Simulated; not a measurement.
Molecular dynamics of CaF2

Input file:

```yaml
crystal:
  lattice:
    - [0.0, 5.2914, 5.2914]
    - [5.2914, 0.0, 5.2914]
    - [5.2914, 5.2914, 0.0]
  atoms:
    - { symbol: Ca, position: [0.0179826, 0.00472479, -0.06317836] }
    - { symbol: F, position: [0.07275356, 0.11375606, 0.13898324] }
    - { symbol: F, position: [0.33680015, 0.48597376, 0.31811787] }
    - { symbol: Ca, position: [-0.05012931, 0.04526204, 0.51310579] }
    - { symbol: F, position: [0.1494131, 0.1575024, 0.56116973] }
    - { symbol: F, position: [0.36914919, 0.20602908, 1.19637873] }
    - { symbol: Ca, position: [0.01437395, 0.45939795, -0.03898409] }
    - { symbol: F, position: [-0.01606017, 0.70014393, 0.09693065] }
    - { symbol: F, position: [0.30841111, 0.83681175, 0.38404901] }
    - { symbol: Ca, position: [0.00541408, 0.57120352, 0.41656088] }
    - { symbol: F, position: [0.33123981, 0.44986784, 0.75167073] }
    - { symbol: F, position: [0.34556694, 0.81265878, 0.88327302] }
    - { symbol: Ca, position: [0.4572863, -0.02049687, 0.03655124] }
    - { symbol: F, position: [0.71013357, 0.1601292, 0.26700859] }
    - { symbol: F, position: [0.90161838, 0.37180402, 0.30769922] }
    - { symbol: Ca, position: [0.4905525, 0.00215159, 0.48813173] }
    - { symbol: F, position: [0.53437542, 0.14531229, 0.66967544] }
    - { symbol: F, position: [0.90576781, 0.36840981, 0.78591748] }
    - { symbol: Ca, position: [0.54764969, 0.44891433, -0.03489439] }
    - { symbol: F, position: [0.66165489, 0.66184809, 0.07109319] }
    - { symbol: F, position: [0.96452101, 0.72151108, 0.65636156] }
    - { symbol: Ca, position: [0.5345954, 0.51148415, 0.43851383] }
    - { symbol: F, position: [0.65450027, 0.68035543, 0.52078204] }
    - { symbol: F, position: [0.73276284, 1.08012318, 0.90602658] }
basis:
  ecutwfc: 420.0
kpoints:
  mp_grid: { grid: [2, 2, 2] }
hamiltonian:
  xc: pbe
scf:
  occupations: { method: fermi_dirac, width: 0.05 }
  lower_state_search: "off"
md:
  timestep: 3.0
  n_steps: 320
  ensemble: nvt_nose_hoover
  temperature: 2400.0
  initial_velocities: maxwell_boltzmann
  seed: 309110
  nose_hoover: { tau: 100.0, chain_length: 3 }
```

Launched with:

```bash
$ dft run input.yaml --threads 2 --pin off --max-ram 5120MiB --backend cpu --events-out ev --progress --plain --runs-dir out
```

It goes on from the last frame of an earlier run, with new velocities.

Output, in part (step lines):

```
md step     0: t =     0.00 fs  T =  2400.0 K  F+E_penalty+E_count = -27510.77645639 eV  E_kin = 7.135152 eV  conserved = -27503.64130445 eV  (8 SCF iters)
md step     1: t =     3.00 fs  T =  2252.7 K  F+E_penalty+E_count = -27510.33100505 eV  E_kin = 6.697157 eV  conserved = -27503.63394044 eV  (9 SCF iters)
md step     2: t =     6.00 fs  T =  2081.9 K  F+E_penalty+E_count = -27509.81277961 eV  E_kin = 6.189389 eV  conserved = -27503.62428740 eV  (9 SCF iters)
md step     3: t =     9.00 fs  T =  1937.2 K  F+E_penalty+E_count = -27509.37338041 eV  E_kin = 5.759262 eV  conserved = -27503.61716951 eV  (9 SCF iters)
md step     4: t =    12.00 fs  T =  1854.8 K  F+E_penalty+E_count = -27509.12402620 eV  E_kin = 5.514148 eV  conserved = -27503.61689631 eV  (9 SCF iters)
md step     5: t =    15.00 fs  T =  1838.1 K  F+E_penalty+E_count = -27509.07432805 eV  E_kin = 5.464734 eV  conserved = -27503.62271482 eV  (7 SCF iters)
md step     6: t =    18.00 fs  T =  1861.2 K  F+E_penalty+E_count = -27509.14175968 eV  E_kin = 5.533365 eV  conserved = -27503.62996378 eV  (6 SCF iters)
md step     7: t =    21.00 fs  T =  1888.2 K  F+E_penalty+E_count = -27509.21651110 eV  E_kin = 5.613531 eV  conserved = -27503.63541528 eV  (7 SCF iters)
[... lines left out ...]
md step   320: t =   960.00 fs  T =  2843.2 K  F+E_penalty+E_count = -27506.16879067 eV  E_kin = 8.452629 eV  conserved = -27503.60823410 eV  (9 SCF iters)
```

The steps, from the saved trajectory:

```tsv
time (fs)	T (K)	potential energy less start (eV)	conserved less start (meV/atom)
0.0	2400	0.000	0.00
30.0	1778	1.935	0.34
60.0	2106	1.301	0.11
90.0	1798	2.836	0.85
120.0	1624	4.169	1.15
150.0	2278	3.056	0.57
180.0	2390	3.309	0.95
210.0	1907	5.142	1.91
240.0	2661	3.213	1.75
270.0	2908	2.534	0.80
300.0	2269	4.377	0.78
330.0	2608	3.409	0.63
360.0	2530	3.640	0.81
390.0	2898	2.500	0.96
420.0	2289	4.058	0.82
450.0	2486	3.141	0.56
480.0	2288	3.358	1.30
510.0	3019	0.609	0.43
540.0	2090	2.475	0.83
570.0	2145	1.703	0.40
600.0	1960	1.810	0.47
630.0	1924	1.684	0.57
660.0	2258	0.665	0.42
690.0	1662	2.554	1.32
720.0	2309	0.917	0.49
750.0	2472	0.961	0.59
780.0	2366	2.398	0.98
810.0	2852	2.375	0.99
840.0	2047	5.771	1.79
870.0	2328	5.569	1.38
900.0	2637	4.997	1.72
930.0	2514	5.496	1.33
960.0	2843	4.608	1.38
```

The run went to its last step. The conserved energy stayed within 2.7 meV per atom of its start (net change 1.4 meV per atom), so there is no drift, though single steps change it by up to 27 meV in the whole system, a sign of fast motions only just resolved. A run of 0.96 ps of so small a system gives no equilibrium averages.

Mean squared displacements from the first frame to the last, about the centre of mass: Ca 0.45 Å², F 3.00 Å².

Last frame:

```xyz
24
Lattice="0.0000 5.2914 5.2914 5.2914 0.0000 5.2914 5.2914 5.2914 0.0000" Properties=species:S:1:pos:R:3
Ca 0.119 0.404 0.047
F 0.813 1.903 1.298
F 3.881 4.031 6.530
Ca 2.396 2.531 -0.412
F 5.304 2.824 -0.608
F 8.338 7.635 3.570
Ca 2.224 0.133 2.668
F 5.528 2.646 4.422
F 8.207 3.139 6.592
Ca 4.864 2.459 2.393
F 7.088 5.016 5.015
F 8.847 6.201 6.537
Ca -0.564 2.178 2.721
F 1.482 4.421 4.237
F 3.058 6.144 6.273
Ca 2.035 4.968 2.281
F 3.213 6.126 3.753
F 5.141 9.813 7.067
Ca 2.646 2.761 5.505
F 4.681 5.080 8.447
F 7.387 8.110 7.684
Ca 4.861 5.404 5.084
F 6.095 6.300 6.767
F 11.050 5.963 8.931
```

Time of the run: 29 min on 2 threads of Intel(R) Xeon(R) Platinum 8175M CPU @ 2.50GHz (Skylake/Cascade Lake), with other jobs on the host, peak memory 1 GiB.
